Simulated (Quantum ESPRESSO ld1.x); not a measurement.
# Ionisation of Ag: one atom, several choices of relativity

How much does the choice of relativity matter for taking an electron from Ag? Both Ag ([Kr] 4d10 5s1) and Ag⁺ ([Kr] 4d10) are run for each choice.

The numbers are computed with Quantum ESPRESSO ld1.x 7.5 (Kohn-Sham, PBEsol, spin-unpolarised, spherical densities), except any that are marked as measured or tabulated.

2 further runs of the same task are left out: 2 set aside as unsound or not needed.

### 1 The system

- element: silver (Z = 47)
- charge: 0
- electrons: 47
- configuration: [Kr] 4d10 5s1
- ion: Ag⁺, [Kr] 4d10
- choices: non-relativistic; scalar-relativistic; Dirac, 2j+1 shares; Dirac, c × 2; Dirac, c × 1.25; Dirac, c × 3

The outer shells:

Ag
```
[Kr] core
4d [↑↓][↑↓][↑↓][↑↓][↑↓]
5s [↑ ]
```

Ag⁺
```
[Kr] core
4d [↑↓][↑↓][↑↓][↑↓][↑↓]
```

### 2 non-relativistic: Ag

Input file ld1.in:

```fortran
 &input
    zed=47.0,
    iswitch=1,
    rel=0,
    dft='PBESOL',
    config='[Kr] 4d10 5s1',
    relpert=.true.,
    verbosity='high',
    prefix='ld1',
    max_out_wfc=37,
    file_charge='ld1.rho',
 /
```

### 3 non-relativistic: Ag⁺

Changes to ld1.in since step 2:

```diff
@@ -5,3 +5,3 @@
     dft='PBESOL',
-    config='[Kr] 4d10 5s1',
+    config='[Kr] 4d10',
     relpert=.true.,
```

### 4 scalar-relativistic: Ag

Input file ld1.in:

```fortran
 &input
    zed=47.0,
    iswitch=1,
    rel=1,
    dft='PBESOL',
    config='[Kr] 4d10 5s1',
    verbosity='high',
    prefix='ld1',
    max_out_wfc=37,
    file_charge='ld1.rho',
 /
```

### 5 scalar-relativistic: Ag⁺

Changes to ld1.in since step 4:

```diff
@@ -5,3 +5,3 @@
     dft='PBESOL',
-    config='[Kr] 4d10 5s1',
+    config='[Kr] 4d10',
     verbosity='high',
```

### 6 Dirac, 2j+1 shares: Ag

Input file ld1.in:

```fortran
 &input
    zed=47.0,
    iswitch=1,
    rel=2,
    dft='PBESOL',
    config='[Kr] 4d10 5s1',
    rel_dist='average',
    verbosity='high',
    lsmall=.true.,
    prefix='ld1',
    max_out_wfc=37,
    file_charge='ld1.rho',
 /
```

### 7 Dirac, 2j+1 shares: Ag⁺

Changes to ld1.in since step 6:

```diff
@@ -5,3 +5,3 @@
     dft='PBESOL',
-    config='[Kr] 4d10 5s1',
+    config='[Kr] 4d10',
     rel_dist='average',
```

### 8 Dirac, c × 2: Ag

Changes to ld1.in since step 7:

```diff
@@ -5,3 +5,4 @@
     dft='PBESOL',
-    config='[Kr] 4d10',
+    config='[Kr] 4d10 5s1',
+    cau_fact=274.072,
     rel_dist='average',
```

### 9 Dirac, c × 2: Ag⁺

Changes to ld1.in since step 8:

```diff
@@ -5,3 +5,3 @@
     dft='PBESOL',
-    config='[Kr] 4d10 5s1',
+    config='[Kr] 4d10',
     cau_fact=274.072,
```

### 10 Dirac, c × 1.25: Ag

Changes to ld1.in since step 9:

```diff
@@ -5,4 +5,4 @@
     dft='PBESOL',
-    config='[Kr] 4d10',
-    cau_fact=274.072,
+    config='[Kr] 4d10 5s1',
+    cau_fact=171.295,
     rel_dist='average',
```

### 11 Dirac, c × 1.25: Ag⁺

Changes to ld1.in since step 10:

```diff
@@ -5,3 +5,3 @@
     dft='PBESOL',
-    config='[Kr] 4d10 5s1',
+    config='[Kr] 4d10',
     cau_fact=171.295,
```

### 12 Dirac, c × 3: Ag

Changes to ld1.in since step 11:

```diff
@@ -5,4 +5,4 @@
     dft='PBESOL',
-    config='[Kr] 4d10',
-    cau_fact=171.295,
+    config='[Kr] 4d10 5s1',
+    cau_fact=411.108,
     rel_dist='average',
```

### 13 Dirac, c × 3: Ag⁺

Changes to ld1.in since step 12:

```diff
@@ -5,3 +5,3 @@
     dft='PBESOL',
-    config='[Kr] 4d10 5s1',
+    config='[Kr] 4d10',
     cau_fact=411.108,
```

Q: Predict the outcome of this session. Wanted: for each run, relativity; E(Ag); Δ-SCF; −ε(HOMO); <r> HOMO; error.

As calculated:

| relativity | E(Ag) (hartree) | Δ-SCF (eV) | −ε(HOMO) (eV) | <r> HOMO (bohr) | error (eV) | time, both runs |
| --- | --- | --- | --- | --- | --- | --- |
| non-relativistic | -5197.189 | 7.152 | 3.998 | 3.305 | -0.42 | 1.3 s |
| scalar-relativistic | -5313.504 | 7.746 | 4.421 | 3.134 | +0.17 | 1.5 s |
| Dirac, 2j+1 shares | -5314.71 | 7.748 | 4.422 | 3.134 | +0.17 | 1.6 s |
| Dirac, c × 2 | -5225.30 | 7.289 | 4.094 | 3.263 | -0.29 | 1.7 s |
| Dirac, c × 1.25 | -5270.79 | 7.518 | 4.256 | 3.196 | -0.06 | 1.6 s |
| Dirac, c × 3 | -5209.58 | 7.212 | 4.040 | 3.286 | -0.36 | 1.6 s |

**Reading.** The NIST Atomic Spectra Database lists 7.576 eV (measured). Nearest is scalar-relativistic (+0.17 eV off), farthest non-relativistic (-0.42 eV). Runs with a scaled speed of light are not ranked. The ionisation energies span 0.60 eV, the total energies of Ag 3198 eV (scaled speeds of light included): most of the change in the total cancels in the difference. From the non-relativistic level to Dirac, 2j+1 shares the 1s level goes from -24515 to -25301 eV and the ionisation energy moves by +0.60 eV. Levels marked c × scale the speed of light and are no model of nature. Spin polarisation and multiplet splitting of open shells are left out at every level.

**Sources of the measured values.**

NIST Atomic Spectra Database reports: ionisation energy of Ag 7.57623 eV.

Cost: 12 timed runs behind this took 0.63 to 0.87 s of wall time each (median 0.79 s), on one thread (processor not recorded).
